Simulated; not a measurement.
# GeNH₄ (quartet): one geometry, many settings at distance Ge1–H5 along a hydrogen transfer = 1.703 Å

Aim: run GeNH₄ (quartet) at one geometry under a spread of methods and options, and see what each costs and gives.

The runs use an electronic-structure code, Gaussian basis; the settings change from run to run.

10 further runs of the same task are left out: 2 for a mislabelled method, 8 that didn't finish.

## 1. The system

The geometry derives from fragments relaxed apart (PBE0/def2-TZVP) and kept rigid, so it is no stationary point. A hydrogen atom is moved between rigid fragments. No spin-orbit coupling is included. The filled d shell of Ge may be among the frozen orbitals whatever the setting's name suggests; the logs give the count.

6 atoms, charge 0, spin multiplicity 4.

Atoms are counted from 1 here; the program's logs count them from 0.

Bond lengths: Ge1–H2 1.534 Å, Ge1–H3 1.534 Å, Ge1–H4 1.534 Å, Ge1–H5 1.703 Å, H5–N6 1.266 Å. Angles: H2–Ge1–H3 109.5°, H2–Ge1–H4 109.5°, H2–Ge1–H5 109.5°, H3–Ge1–H4 109.5°, H3–Ge1–H5 109.5°, H4–Ge1–H5 109.5°, Ge1–H5–N6 180.0°.

## 2. HF/6-31G

The input, in.yaml:

```yaml
crystal:
  periodic: [false, false, false]
  atoms:
    - {symbol: Ge, position_ang: [-0.460483, 0.000000, 0.000000]}
    - {symbol: H, position_ang: [-0.971933, 1.446599, 0.000000]}
    - {symbol: H, position_ang: [-0.971933, -0.723300, 1.252792]}
    - {symbol: H, position_ang: [-0.971933, -0.723299, -1.252792]}
    - {symbol: H, position_ang: [1.242517, 0.000000, 0.000000]}
    - {symbol: N, position_ang: [2.508517, 0.000000, 0.000000]}
basis:
  gaussian: {orbitals: 6-31G}
magnetization: {spin_polarized: false, initial_magnetization: 3}
hamiltonian: {xc: hf}
output: {orbitals: {seedname: orbitals}}
```

Started as:

```sh
dft run in.yaml --threads 1 --pin off --events-out ev --progress --plain --max-ram 2393MiB
```

Standard output:

```text
Functional definition: HF
  name "HF"
  cite "Fock, Z. Phys. 61, 126 (1930) doi:10.1007/BF01340294"
  parent pbe
  exchange = exact_x
  correlation = 0
510 factors; integrals over basis functions are off by at most 4.1e-4 eV
mean field evaluation 1: about -58003.4391 eV, gradient 1.1e1 eV
mean field evaluation 2: about -58003.4665 eV, gradient 1.1e1 eV
mean field evaluation 4: about -58004.4278 eV, gradient 2.2e0 eV
mean field evaluation 8: about -58004.5225 eV, gradient 7.4e-1 eV
mean field evaluation 16: about -58004.5417 eV, gradient 3.1e-5 eV
mean field -58004.54167059 eV, -2131.6275895039 hartree, gradient 3.1e-5 eV, S^2 3.750000; 0 other end points of the search recorded, 0 dependent functions left out
reference -58004.54167059 eV, -2131.6275895039 hartree; 23, 20 occupied and 23, 26 virtual orbitals, 510 factors
Total energy: -58004.54167059 eV, -2131.6275895039 hartree
```

Wall time 0.45 s (1 thread of Arm Neoverse V2, shared host).

## 3. MP2 on UHF/6-31G

Changes to in.yaml since step 2:

```diff
@@ -11,4 +11,5 @@
   gaussian: {orbitals: 6-31G}
-magnetization: {spin_polarized: false, initial_magnetization: 3}
-hamiltonian: {xc: hf}
-output: {orbitals: {seedname: orbitals}}
+magnetization: {spin_polarized: true, initial_magnetization: 3}
+hamiltonian: {pseudopotentials: {relativity: none}}
+correlation: {method: mp2, electrons: outside_noble_gas}
+output: {forces: true}
```

The command is unchanged.

Standard output, shortened:

```text
Functional definition: HF
  name "HF"
  cite "Fock, Z. Phys. 61, 126 (1930) doi:10.1007/BF01340294"
  parent pbe
[...]
510 factors; integrals over basis functions are off by at most 4.1e-4 eV
[...]
mean field -58004.89093185 eV, -2131.6404246182 hartree, gradient 4.1e-6 eV, S^2 3.795142; 0 other end points of the search recorded, 0 dependent functions left out
15 core orbitals not correlated: weight in the atoms' cores, before any rotation towards them, 0.998 or more for the frozen orbitals, at most 0.001 for the correlated occupied ones
reference -58004.89093185 eV, -2131.6404246182 hartree; 8, 5 occupied and 23, 26 virtual orbitals, 510 factors
second order -2.76317064 eV of doubles, -0.00000000 eV of singles
[...]
Total energy: -58007.65410249 eV, -2131.7419692664 hartree
Atom 0 at    -0.460483     0.000000     0.000000 Å, force    -0.592625    -0.000006     0.000000 eV/Å
Atom 1 at    -0.971933     1.446599     0.000000 Å, force    -0.083271     0.266792    -0.000000 eV/Å
Atom 2 at    -0.971933    -0.723300     1.252792 Å, force    -0.083269    -0.133393     0.231042 eV/Å
Atom 3 at    -0.971933    -0.723299    -1.252792 Å, force    -0.083268    -0.133393    -0.231042 eV/Å
Atom 4 at     1.242517     0.000000     0.000000 Å, force    -0.587743    -0.000000     0.000000 eV/Å
Atom 5 at     2.508517     0.000000     0.000000 Å, force     1.430176     0.000000    -0.000000 eV/Å
Dipole moment:    -0.143091     0.000000     0.000000 e Å
```

It took 1.1 s on 1 thread of Arm Neoverse V2, shared host.

From the report: ⟨S²⟩ of the determinant 3.795 (pure quartet: 3.75).

## 4. CCSD on ROHF/cc-pVDZ

Changes to in.yaml since step 3:

```diff
@@ -10,6 +10,4 @@
 basis:
-  gaussian: {orbitals: 6-31G}
-magnetization: {spin_polarized: true, initial_magnetization: 3}
-hamiltonian: {pseudopotentials: {relativity: none}}
-correlation: {method: mp2, electrons: outside_noble_gas}
-output: {forces: true}
+  gaussian: {orbitals: cc-pVDZ}
+magnetization: {spin_polarized: false, initial_magnetization: 3}
+correlation: {method: ccsd, electrons: valence}
```

Same command.

Standard output, shortened:

```text
Functional definition: HF
  name "HF"
  cite "Fock, Z. Phys. 61, 126 (1930) doi:10.1007/BF01340294"
  parent pbe
[...]
635 factors; integrals over basis functions are off by at most 1.4e-3 eV
[...]
mean field -58013.68858614 eV, -2131.9637324503 hartree, gradient 2.2e-6 eV, S^2 3.750000; 0 other end points of the search recorded, 0 dependent functions left out
[...]
10 core orbitals not correlated: weight in the atoms' cores, before any rotation towards them, 1.000 or more for the frozen orbitals, at most 0.000 for the correlated occupied ones
reference -58013.68858614 eV, -2131.9637324503 hartree; 13, 10 occupied and 38, 41 virtual orbitals, 635 factors
second order -6.23229028 eV of doubles, -0.18620738 eV of singles
cycle   1  -7.29242929 eV  change   -8.7e-1 eV  update   7.3e-2
[...]
cycle   9  -7.66473187 eV  change    7.6e-6 eV  update   2.9e-5
Total energy: -58021.35331801 eV, -2132.2454061512 hartree
```

Run time: 2.4 s. Hardware: 1 thread of Arm Neoverse V2, shared host.

From the report: correlation -7.6647 eV; T1 0.022; largest double amplitude 0.04.

## 5. MRCISD+Q(5,6)/STO-3G

Changes to in.yaml since step 4:

```diff
@@ -10,4 +10,6 @@
 basis:
-  gaussian: {orbitals: cc-pVDZ}
+  gaussian: {orbitals: STO-3G}
 magnetization: {spin_polarized: false, initial_magnetization: 3}
-correlation: {method: ccsd, electrons: valence}
+hamiltonian: {pseudopotentials: {relativity: none}}
+correlation: {method: fic_mrcisd_q, electrons: all, active_space: {window: {electrons: 5, orbitals: 6}, states: [{multiplicity: 4, weights: [0.5, 1, 1]}]}}
+scf: {lower_state_search: full}
```

Launched as before.

Standard output, shortened:

```text
Functional definition: HF
  name "HF"
  cite "Fock, Z. Phys. 61, 126 (1930) doi:10.1007/BF01340294"
  parent pbe
[...]
368 factors; integrals over basis functions are off by at most 3.9e-8 eV
[...]
mean field -57353.78524402 eV, -2107.7127319259 hartree, gradient 1.6e-6 eV, S^2 3.750000; 5 other end points of the search recorded, 0 dependent functions left out
reference -57353.78524402 eV, -2107.7127319259 hartree; 23, 20 occupied and 4, 7 virtual orbitals, 368 factors
state -57354.14207534 eV, -2107.7258452351 hartree
state -57347.11475734 eV, -2107.4675960616 hartree
state -57346.30657127 eV, -2107.4378957715 hartree
contracted CI cycle   1: correlation 0.00000000 eV, 0.0000000000 hartree, residual 8.94e0 eV
contracted CI cycle   2: correlation -1.81014431 eV, -0.0665215765 hartree, residual 2.29e0 eV
[...]
contracted CI cycle   1: correlation 0.00000000 eV, 0.0000000000 hartree, residual 9.07e0 eV
contracted CI cycle   2: correlation -2.04273127 eV, -0.0750689894 hartree, residual 2.58e0 eV
contracted CI cycle   3: correlation -2.13609678 eV, -0.0785001086 hartree, residual 7.76e-1 eV
contracted CI cycle   4: correlation -2.14629706 eV, -0.0788749620 hartree, residual 2.89e-1 eV
contracted CI cycle   5: correlation -2.14777000 eV, -0.0789290916 hartree, residual 1.11e-1 eV
contracted CI cycle   6: correlation -2.14791677 eV, -0.0789344854 hartree, residual 3.28e-2 eV
contracted CI cycle   7: correlation -2.14793409 eV, -0.0789351219 hartree, residual 1.06e-2 eV
contracted CI cycle   8: correlation -2.14793576 eV, -0.0789351834 hartree, residual 4.02e-3 eV
contracted CI cycle   9: correlation -2.14793602 eV, -0.0789351930 hartree, residual 1.67e-3 eV
state -57346.30657127 eV, -2107.4378957715 hartree; corrected -57348.60679618 eV, -2107.5224274779 hartree
Total energy: -57350.35858517 eV, -2107.5868045358 hartree
```

Run time: 2.2 s. Hardware: 1 thread of Arm Neoverse V2, shared host.

From the report: 55 determinants; active occupations (of the averaged states) 1.40, 1.31, 1.23, 1.00, 0.06, 0.00.

## 6. BCCD on ROHF/cc-pVDZ

Changes to in.yaml since step 5:

```diff
@@ -10,6 +10,6 @@
 basis:
-  gaussian: {orbitals: STO-3G}
+  gaussian: {orbitals: cc-pVDZ, point_charges: [{charge: -1.00, position_ang: [5.794, 0.746, -0.818]}]}
 magnetization: {spin_polarized: false, initial_magnetization: 3}
 hamiltonian: {pseudopotentials: {relativity: none}}
-correlation: {method: fic_mrcisd_q, electrons: all, active_space: {window: {electrons: 5, orbitals: 6}, states: [{multiplicity: 4, weights: [0.5, 1, 1]}]}}
+correlation: {method: bccd, electrons: outside_noble_gas}
 scf: {lower_state_search: full}
```

Launched as before.

Standard output, shortened:

```text
Functional definition: HF
  name "HF"
  cite "Fock, Z. Phys. 61, 126 (1930) doi:10.1007/BF01340294"
  parent pbe
[...]
635 factors; integrals over basis functions are off by at most 1.4e-3 eV
[...]
mean field -58013.71987487 eV, -2131.9648822900 hartree, gradient 2.0e-6 eV, S^2 3.750000; 5 other end points of the search recorded, 0 dependent functions left out
15 core orbitals not correlated: weight in the atoms' cores, before any rotation towards them, 0.999 or more for the frozen orbitals, at most 0.000 for the correlated occupied ones
reference -58013.71987487 eV, -2131.9648822900 hartree; 8, 5 occupied and 38, 41 virtual orbitals, 635 factors
second order -5.60873030 eV of doubles, -0.15376982 eV of singles
cycle   1  -6.73039135 eV  change   -9.6e-1 eV  update   7.5e-2
[...]
cycle  10  -7.05676683 eV  change   -2.1e-6 eV  update   1.5e-5
Total energy: -58020.77664170 eV, -2132.2242136877 hartree
```

It took 3.9 s on 1 thread of Arm Neoverse V2, shared host.

From the report: correlation -7.0568 eV; largest double amplitude 0.05.

## 7. CCSD on UHF/cc-pVDZ

The input, in.yaml:

```yaml
crystal:
  periodic: [false, false, false]
  atoms:
    - {symbol: Ge, position_ang: [-0.460483, 0.000000, 0.000000]}
    - {symbol: H, position_ang: [-0.971933, 1.446599, 0.000000]}
    - {symbol: H, position_ang: [-0.971933, -0.723300, 1.252792]}
    - {symbol: H, position_ang: [-0.971933, -0.723299, -1.252792]}
    - {symbol: H, position_ang: [1.242517, 0.000000, 0.000000]}
    - {symbol: N, position_ang: [2.508517, 0.000000, 0.000000]}
basis:
  gaussian: {orbitals: cc-pVDZ, fitting: {mean_field: def2-universal-jkfit}}
magnetization: {spin_polarized: true, initial_magnetization: 3}
correlation: {method: ccsd, electrons: valence}
accuracy: high
```

The command is unchanged.

Standard output, shortened:

```text
Functional definition: HF
  name "HF"
  cite "Fock, Z. Phys. 61, 126 (1930) doi:10.1007/BF01340294"
  parent pbe
[...]
415 factors; integrals over basis functions are off by at most 3.7e-1 eV
[...]
mean field -58014.05214213 eV, -2131.9770928862 hartree, gradient 6.2e-8 eV, S^2 3.793342; 0 other end points of the search recorded, 0 dependent functions left out
10 core orbitals not correlated: weight in the atoms' cores, before any rotation towards them, 1.000 or more for the frozen orbitals, at most 0.000 for the correlated occupied ones
reference -58014.05214213 eV, -2131.9770928862 hartree; 13, 10 occupied and 38, 41 virtual orbitals, 415 factors
second order -6.03358004 eV of doubles, -0.00000000 eV of singles
cycle   1  -6.91623582 eV  change   -8.8e-1 eV  update   7.2e-2
[...]
cycle  21  -7.30569103 eV  change   5.5e-10 eV  update   2.3e-9
Total energy: -58021.35783316 eV, -2132.2455720796 hartree
```

Wall time 2.7 s (1 thread of Arm Neoverse V2, shared host).

From the report: ⟨S²⟩ of the determinant 3.793 (pure quartet: 3.75); correlation -7.3057 eV; T1 0.012; largest double amplitude 0.04.

## 8. CCSD(T) on ROHF/cc-pVDZ

Changes to in.yaml since step 7:

```diff
@@ -10,5 +10,5 @@
 basis:
-  gaussian: {orbitals: cc-pVDZ, fitting: {mean_field: def2-universal-jkfit}}
-magnetization: {spin_polarized: true, initial_magnetization: 3}
-correlation: {method: ccsd, electrons: valence}
-accuracy: high
+  gaussian: {orbitals: cc-pVDZ}
+magnetization: {spin_polarized: false, initial_magnetization: 3}
+correlation: {method: ccsd_t, electrons: outside_noble_gas, diis_vectors: 1}
+output: {forces: true}
```

The command is unchanged.

Standard output, shortened:

```text
Functional definition: HF
  name "HF"
  cite "Fock, Z. Phys. 61, 126 (1930) doi:10.1007/BF01340294"
  parent pbe
[...]
635 factors; integrals over basis functions are off by at most 1.4e-3 eV
[...]
mean field -58013.68858614 eV, -2131.9637324503 hartree, gradient 2.2e-6 eV, S^2 3.750000; 0 other end points of the search recorded, 0 dependent functions left out
[...]
15 core orbitals not correlated: weight in the atoms' cores, before any rotation towards them, 0.999 or more for the frozen orbitals, at most 0.000 for the correlated occupied ones
reference -58013.68858614 eV, -2131.9637324503 hartree; 8, 5 occupied and 38, 41 virtual orbitals, 635 factors
second order -5.66053373 eV of doubles, -0.18558365 eV of singles
cycle   1  -6.75605686 eV  change   -9.0e-1 eV  update   7.1e-2
[...]
cycle  18  -7.10696332 eV  change   -1.4e-6 eV  update   1.7e-6
perturbative correction -0.13860789 eV, -0.0050937460 hartree
[...]
Total energy: -58020.93415735 eV, -2132.2300022811 hartree
Atom 0 at    -0.460483     0.000000     0.000000 Å, force    -0.610642    -0.000006    -0.000000 eV/Å
Atom 1 at    -0.971933     1.446599     0.000000 Å, force    -0.062358     0.211432     0.000000 eV/Å
Atom 2 at    -0.971933    -0.723300     1.252792 Å, force    -0.062356    -0.105713     0.183099 eV/Å
Atom 3 at    -0.971933    -0.723299    -1.252792 Å, force    -0.062356    -0.105713    -0.183099 eV/Å
Atom 4 at     1.242517     0.000000     0.000000 Å, force    -0.252425    -0.000000    -0.000000 eV/Å
Atom 5 at     2.508517     0.000000     0.000000 Å, force     1.050137     0.000000     0.000000 eV/Å
Dipole moment:    -0.074529     0.000000     0.000000 e Å
```

It took 7.5 s on 1 thread of Arm Neoverse V2, shared host.

From the report: correlation -7.2456 eV; T1 0.028; largest double amplitude 0.04.

## 9. CISD/def2-mTZVP

Changes to in.yaml since step 8:

```diff
@@ -10,5 +10,6 @@
 basis:
-  gaussian: {orbitals: cc-pVDZ}
+  gaussian: {orbitals: def2-mTZVP, fitting: {mean_field: def2-universal-jkfit}}
 magnetization: {spin_polarized: false, initial_magnetization: 3}
-correlation: {method: ccsd_t, electrons: outside_noble_gas, diis_vectors: 1}
+correlation: {active_space: {ras: {orbitals: [5, 3, 44], electrons: 13, max_holes: 2, max_particles: 2}, fixed_orbitals: true}}
+accuracy: high
 output: {forces: true}
```

The command is unchanged.

Standard output, shortened:

```text
Functional definition: HF
  name "HF"
  cite "Fock, Z. Phys. 61, 126 (1930) doi:10.1007/BF01340294"
  parent pbe
[...]
415 factors; integrals over basis functions are off by at most 6.2e-1 eV
[...]
mean field -58014.65459385 eV, -2131.9992325786 hartree, gradient 1.7e-8 eV, S^2 3.750000; 0 other end points of the search recorded, 0 dependent functions left out
reference -58014.65459385 eV, -2131.9992325786 hartree; 23, 20 occupied and 44, 47 virtual orbitals, 415 factors
state -58020.69129184 eV, -2132.2210771379 hartree
[...]
Total energy: -58020.69129184 eV, -2132.2210771379 hartree
Atom 0 at    -0.460483     0.000000     0.000000 Å, force    -0.667449    -0.000006     0.000000 eV/Å
Atom 1 at    -0.971933     1.446599     0.000000 Å, force    -0.037156     0.201827    -0.000000 eV/Å
Atom 2 at    -0.971933    -0.723300     1.252792 Å, force    -0.037154    -0.100910     0.174780 eV/Å
Atom 3 at    -0.971933    -0.723299    -1.252792 Å, force    -0.037154    -0.100910    -0.174780 eV/Å
Atom 4 at     1.242517     0.000000     0.000000 Å, force    -0.165186    -0.000000    -0.000000 eV/Å
Atom 5 at     2.508517     0.000000     0.000000 Å, force     0.944100     0.000000     0.000000 eV/Å
Dipole moment:    -0.156487     0.000000    -0.000000 e Å
```

Run time: 41 s. Hardware: 1 thread of Arm Neoverse V2, shared host; peak memory 0.36 GiB.

From the report: 323,103 determinants.

## 10. All runs side by side

Where basis and cores are those of an earlier UCCSDT(Q)/cc-pVDZ run (-58020.9720 eV), and the state is the same kind, the miss against it is given.

```
                                        level         correlated  functions  energy (eV)  from UCCSDT(Q) (meV)    time
                                     HF/6-31G                            46  -58004.5417                        0.45 s
                             MP2 on UHF/6-31G  outside noble gas         46  -58007.6541                         1.1 s
                         CCSD on ROHF/cc-pVDZ            valence         61  -58021.3533                         2.4 s
MRCISD+Q(5,6)/STO-3G (mean of several states)                all         27  -57350.3586                         2.2 s
 BCCD on ROHF/cc-pVDZ (beside a point charge)  outside noble gas         61  -58020.7766                         3.9 s
                          CCSD on UHF/cc-pVDZ            valence         61  -58021.3578                         2.7 s
                      CCSD(T) on ROHF/cc-pVDZ  outside noble gas         61  -58020.9342                  37.9   7.5 s
                              CISD/def2-mTZVP  outside noble gas         67  -58020.6913                          41 s
```

## 11. Outcome

```
quantity                  value
    runs                      8
quickest       HF/6-31G, 0.45 s
 slowest  CISD/def2-mTZVP, 41 s
```

In words: Total energies in different bases, with other cores or another treatment of relativity can't be set against each other. CISD/def2-mTZVP took 91 times as long as HF/6-31G; the jobs differ in more than the method.
